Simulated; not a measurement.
# ZnS (R3m): projected density of states in Python

A script is to give a projected density of states; the system is ZnS (R3m).

Computed with an electronic-structure code through its Python package. Level of theory: DFT PBEsol, plane waves, PAW.

### Step 1. The system

The structure is trigonal, space group R3m (No. 160). Conventional cell: a = 3.808 Å, b = 3.808 Å, c = 37.373 Å, α = 90.00°, β = 90.00°, γ = 120.00°. Around Zn (site symmetry 3m) lie 4 S at 2.33 Å. Zn (site symmetry 3m) has 4 S at 2.33 to 2.34 Å as nearest neighbours. S (site symmetry 3m) has 4 Zn at 2.33 to 2.34 Å as nearest neighbours. S (site symmetry 3m) has 4 Zn at 2.33 Å as nearest neighbours.

No structure file is read: the coordinates are typed or built in the script.

### Step 2. Script

The input, pdos_zns.py:

```python
'''Which atoms and shells make the states of ZnS.'''

import sys

import dft as az
import matplotlib.pyplot as plt
import numpy as np


def main() -> None:
    cell = (
        az.Lattice.of((1.904002, 1.099276, 12.457621), (-1.904002, 1.099276, 12.457621), (0.0, -2.198552, 12.457621))
        .atom('Zn', (0.58335, 0.58335, 0.58335))
        .atom('Zn', (0.999948, 0.999948, 0.999948))
        .atom('Zn', (0.41661, 0.41661, 0.41661))
        .atom('Zn', (1 / 6, 1 / 6, 1 / 6))
        .atom('S', (0.354083, 0.354083, 0.354083))
        .atom('S', (0.104163, 0.104163, 0.104163))
        .atom('S', (0.5209, 0.5209, 0.5209))
        .atom('S', (0.937495, 0.937495, 0.937495))
    )

    model = (
        cell.calculation()
        .occupations('Fixed')
        .kpoints(mesh=(6, 6, 6))
        .functional('pbesol')
        .scf(extra_bands=22)
        .density_of_states(projected=True, method='smearing', broadening_width=0.15, energy_step=0.1)
    )
    try:
        out = model.run(threads=1)
    except az.NonConvergedError as error:
        sys.exit(f'no convergence: {error}')
    except az.RefusalError as error:
        sys.exit(f'input refused: {error}')
    r = out.report

    dos = out.density_of_states()
    energy = np.asarray(dos.energies_ev) - dos.fermi_ev
    curves = {}
    for site in out.projected_density_of_states().sites:
        for shell in site.shells:
            weight = sum(np.sum(curve.g_bin_mean_per_ev, axis=0) for curve in shell.curves)
            name = f'{site.species} {shell.label}'
            curves[name] = curves.get(name, 0) + weight

    window = (energy > -8) & (energy < 6)
    fig, ax = plt.subplots(figsize=(5.5, 3.5))
    for name, g in curves.items():
        if g[window].max() > 0.05:
            ax.plot(energy[window], g[window], label=name, lw=1)
            print(f'{name:8s} peak {g[window].max():7.3f} states/eV at {energy[window][g[window].argmax()]:6.2f} eV')
    ax.set(xlabel='E - E_F (eV)', ylabel='states/eV')
    ax.legend(fontsize=7)
    fig.tight_layout()
    fig.savefig('pdos.png', dpi=100)


if __name__ == '__main__':
    main()
```

### Step 3. The input behind the calls

The engine receives this input:

```yaml
crystal:
  lattice:
    - [1.904002, 1.099276, 12.457621]
    - [-1.904002, 1.099276, 12.457621]
    - [0.0, -2.198552, 12.457621]
  atoms:
    - { symbol: Zn, position: [0.58335, 0.58335, 0.58335] }
    - { symbol: Zn, position: [0.999948, 0.999948, 0.999948] }
    - { symbol: Zn, position: [0.41661, 0.41661, 0.41661] }
    - { symbol: Zn, position: [0.16666666666666666, 0.16666666666666666, 0.16666666666666666] }
    - { symbol: S, position: [0.354083, 0.354083, 0.354083] }
    - { symbol: S, position: [0.104163, 0.104163, 0.104163] }
    - { symbol: S, position: [0.5209, 0.5209, 0.5209] }
    - { symbol: S, position: [0.937495, 0.937495, 0.937495] }
kpoints:
  mp_grid:
    grid: [6, 6, 6]
hamiltonian:
  xc: pbesol
scf:
  n_extra_bands: 22
  occupations:
    method: fixed
output:
  dos:
    de: 0.1
    method:
      smearing:
        sigma: 0.15
    projected: true
```

### Step 4. The run

Command:

```bash
> python pdos_zns.py
```

Output:

```text
DeckWarning: basis.ecutwfc = 420 eV, auto-derived from the records' recommended cutoffs: set by Zn (normal level)
Zn 4S    peak   2.593 states/eV at   4.22 eV
Zn 3D    peak  50.444 states/eV at  -5.88 eV
S 3S     peak   0.457 states/eV at   4.22 eV
S 3P     peak   6.880 states/eV at  -1.28 eV
```

(Warnings from the package without file and line.)

Wall time 35 s (1 thread of Arm Neoverse V2, shared host); peak memory 0.57 GiB.

### Step 5. The run's own record

From the engine's report, whether the script printed it or not:

| item | value |
| --- | --- |
| SCF cycles in all | 8 |
| k-points solved | 32 |
| plane waves | 3065 |
| bands | 58 |
| valence electrons | 72 |
| free energy (eV) | -16669.73391 |
| Fermi level (eV) | 5.810 |
| lowest empty less highest filled level on the mesh, by band count (eV) | 2.045 |

### Step 6. Density of states

From dos.tsv among the run's results, states per cell in windows of 2 eV from the Fermi level (on a coarse mesh the curve is spiky, and it ends where the bands solved end):

| from | to | states |
| --- | --- | --- |
| -10 | -8 | 0.00 |
| -8 | -6 | 22.57 |
| -6 | -4 | 22.67 |
| -4 | -2 | 7.90 |
| -2 | 0 | 10.81 |
| 0 | 2 | 0.06 |
| 2 | 4 | 2.39 |
| 4 | 6 | 10.52 |
| 6 | 8 | 10.51 |

### Step 7. Summary of results

| quantity | value |
| --- | --- |
| free energy | -16669.7339 eV (-2083.7167 eV/atom) |
| gap on the mesh | 2.04 eV |

**Reading.** On the mesh the gap is 2.04 eV; the true edges may lie between its points. Semilocal functionals usually give gaps below the measured ones. Peaks are the largest values inside the energy window taken; deeper bands lie outside it. The crystal has a gap of about 2.04 eV on the mesh; any density of states at or just above the Fermi level is the tail of the broadening. This cell is a computed structure, which may not be the phase found in nature. Curves are summed over the cell's atoms. Only shells that the potentials hold have channels, so projections don't add up to the total, least of all where a shell is missing (p of most metals); heights and places of peaks move with the mesh. The density of states is complete only as far up as bands were computed.
